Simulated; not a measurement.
The system is Nb2O5.

```
Nb O
1.0
     3.09110   -2.62631    0.00000
     3.09110    2.62631    0.00000
    -2.80016    0.00000    5.13074
Nb O
2 5
Cartesian
  0.3465 0.2069 1.5139
  3.0355 0.2069 3.6169
  2.5758 1.1251 1.8149
  4.9876 0.3203 0.1850
  -1.6056 0.3203 4.9458
  0.8062 1.1251 3.3158
  1.6910 -1.1406 2.5654
```

The cell comes from a database or a generator and needn't be the stable form of this composition.

Base run:

* Program: an electronic-structure code
* Functional: LDA
* Potentials or basis: built-in PAW
* Cutoff: 420 eV
* Density cutoff: 1680 eV
* k mesh: 7 × 7 × 5
* Occupations: fermi-dirac, width 0.05 eV
* Spin: no spin polarisation

Its results: band gap on the k mesh 1.87 eV, indirect (least direct gap 2.36 eV); pressure -16.7 GPa; largest force 1.134 eV/Å.

Problem. After a change of settings the same cell gave: band gap on the k mesh 1.97 eV, indirect (least direct gap 2.43 eV); pressure 0.6 GPa; largest force 0.420 eV/Å. Which change was it?
A. functional from LDA to BLYP
B. k mesh from 7 × 7 × 5 to 8 × 8 × 6; occupations from fermi-dirac, width 0.05 eV to fixed; potential files from those of the base run to others of the same set
C. functional from LDA to PBEsol

Solution. A.

BLYP binds less tightly than LDA, so the same cell stands under more pressure.

Caveats: the PAW data sets come from PBE, with cores solved anew for the run's functional, which leaves a small shift of forces and pressure; the k mesh misses the band edges, so the gap on the mesh is wider than the one along the path (some runs); so large a pressure means that the cell lies far from this level's equilibrium, or that cutoff or potentials fall short (some runs); forces of over 1 eV/Å show positions far from the minimum, so gaps and moduli don't describe the material at rest (some runs); the potentials were made for another functional, which shifts forces and pressure (some runs).

Not every run made on this cell is shown here.

Wall-clock times with 7 atoms in the input: LDA band structure (2 runs), 14 to 15 s each on 2 to 4 threads; BLYP band structure, 16 s on 4 threads; PBEsol band structure, 16 s on 4 threads. They ran on AMD EPYC 7R13 (Zen 3) or Arm Neoverse V1. Launch command of the longest: `dft run input.yaml --threads 4 --pin off --max-ram 11264MiB --backend cpu --events-out ev --progress --plain --runs-dir out`. This isn't a like-for-like benchmark. The hosts were shared, so the times are rough. The program was a development build.
